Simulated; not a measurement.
# ReB2: substituted relatives

The structure type of ReB2 is kept and its elements are changed: B → Be. Wanted are volume, gap and formation energy of each.

Computed with an electronic-structure code (DFT PBEsol, scalar-relativistic, plane waves, PAW, unless a step's input says otherwise).

1 further run of the same task is left out (set aside as unsound or not needed). Runs told in other sessions of the task aren't counted.

## (1) The structure to begin with

It takes space group P6_3/mmc (No. 194, hexagonal). The conventional cell has a = 2.889 Å, b = 2.889 Å, c = 7.457 Å, α = 90.00°, β = 90.00°, γ = 120.00°. Re (site symmetry -6m2) has 8 B at 2.22 to 2.25 Å in its first shell of neighbours. Around B (site symmetry 3m) lie 3 B at 1.82 Å and 4 Re at 2.22 to 2.25 Å.

As a file:

```
CELL_PARAMETERS angstrom
2.88946 0.00000 0.00000
-1.44473 2.50235 0.00000
0.00000 0.00000 7.45691
ATOMIC_POSITIONS crystal
Re 0.33333 0.66667 0.25000
Re 0.66667 0.33333 0.75000
B 0.33333 0.66667 0.54807
B 0.66667 0.33333 0.04807
B 0.33333 0.66667 0.95193
B 0.66667 0.33333 0.45193
```

It is the result of an earlier relaxation at this level (volume 8.99 Å³/atom; gap on the mesh: none (metal)).

## (2) B → Be: the starting cell

Be2Re starts from the relaxed positions of ReB2, with all lengths scaled by 1.048, a guess from tabulated radii.

## (3) Quick check of gap, pressure and forces (Be2Re)

Input file input.yaml:

```yaml
crystal:
  lattice:
    - [3.0294336595, 0.0, 0.0]
    - [-1.5147168298, 2.6235665082, 0.0]
    - [0.0, 0.0, 7.8181342635]
  atoms:
    - { symbol: Re, position: [0.3333333333, 0.6666666667, 0.25] }
    - { symbol: Re, position: [0.6666666667, 0.3333333333, 0.75] }
    - { symbol: Be, position: [0.3333333333, 0.6666666667, 0.5480678371] }
    - { symbol: Be, position: [0.6666666667, 0.3333333333, 0.0480678371] }
    - { symbol: Be, position: [0.3333333333, 0.6666666667, 0.9519321629] }
    - { symbol: Be, position: [0.6666666667, 0.3333333333, 0.4519321629] }
basis:
  ecutwfc: 420
kpoints:
  mp_grid: { grid: [6, 6, 4] }
hamiltonian:
  xc: pbesol
scf:
  occupations: { method: gaussian, width: 0.1 }
output:
  forces: true
  stress: true
  eigenvalues: true
```

On the command line:

```sh
$ dft run input.yaml --threads 1 --pin off --max-ram 2560MiB --backend cpu --events-out ev --progress --plain --runs-dir out
```

The log of the run (excerpt; [...] marks lines left out):

```text
Warning: RAYON_NUM_THREADS=1 ignored (pool sized by the plan → 1); use --threads N
[...]
Pseudopotentials: kind: paw
Pseudopotential: Re, paw, valence charge 15, recommended cutoff 420 eV (normal), Re.paw
Pseudopotential: Be, paw, valence charge 2, recommended cutoff 420 eV (normal), Be.paw
Functional definition: PBEsol
[...]
Crystal: 6 atoms, lattice volume = 62.138 Å³
Basis set: ecut = 420 eV, 1215 PW (Γ), exchange–correlation on 48×48×108 points (8 copies of the dense FFT grid, shifted against one another)
Bands: 25, of which v1, the nominal top of the filled ones, is band 19 counted from 1 (18 counted from 0)
Symmetry: 24 space group operations
Space group: P63/mmc (ITA 194), of the structure as read, at distance tolerance 4.0e-5 Å
[...]
SCF converged after 6 iterations
Free energy (F): -21832.306562 eV
[...]
E sigma→0 (E₀):  -21832.298712 eV
Entropy (-TS):   -0.015699 eV (-2.617 meV/atom)
Fermi energy:    14.122960 eV
[...]
--- Forces (eV/Å), atoms counted from 1 ---
  atom   1  Re    -0.00000000    -0.00000000    -0.00000000
  atom   2  Re     0.00000000     0.00000000     0.00000000
  atom   3  Be     0.00000000     0.00000000     1.97667783
  atom   4  Be    -0.00000000     0.00000000     1.97667783
  atom   5  Be     0.00000000    -0.00000000    -1.97667783
  atom   6  Be    -0.00000000    -0.00000000    -1.97667783
[...]
--- Stress (GPa, compression-positive) ---
        3.529936      -0.000000      -0.000000
       -0.000000       3.529936       0.000000
       -0.000000       0.000000      22.842939
  P = ⅓ Tr σ = 9.9676 GPa (99.676 kbar)
--- Band table (eV; the first three rows and the last of 21) ---
[... band rows left out ...]
[...]
```

Run time: 1.9 s. Hardware: 1 thread of Arm Neoverse V2, shared host; peak memory 0.32 GiB.

From the probe: pressure 10.0 GPa, largest force 1.98 eV/Å, gap on this mesh none (metal). Stress or forces are large, so a loose relaxation on a coarse mesh comes first.

[end of part 1 of 3]
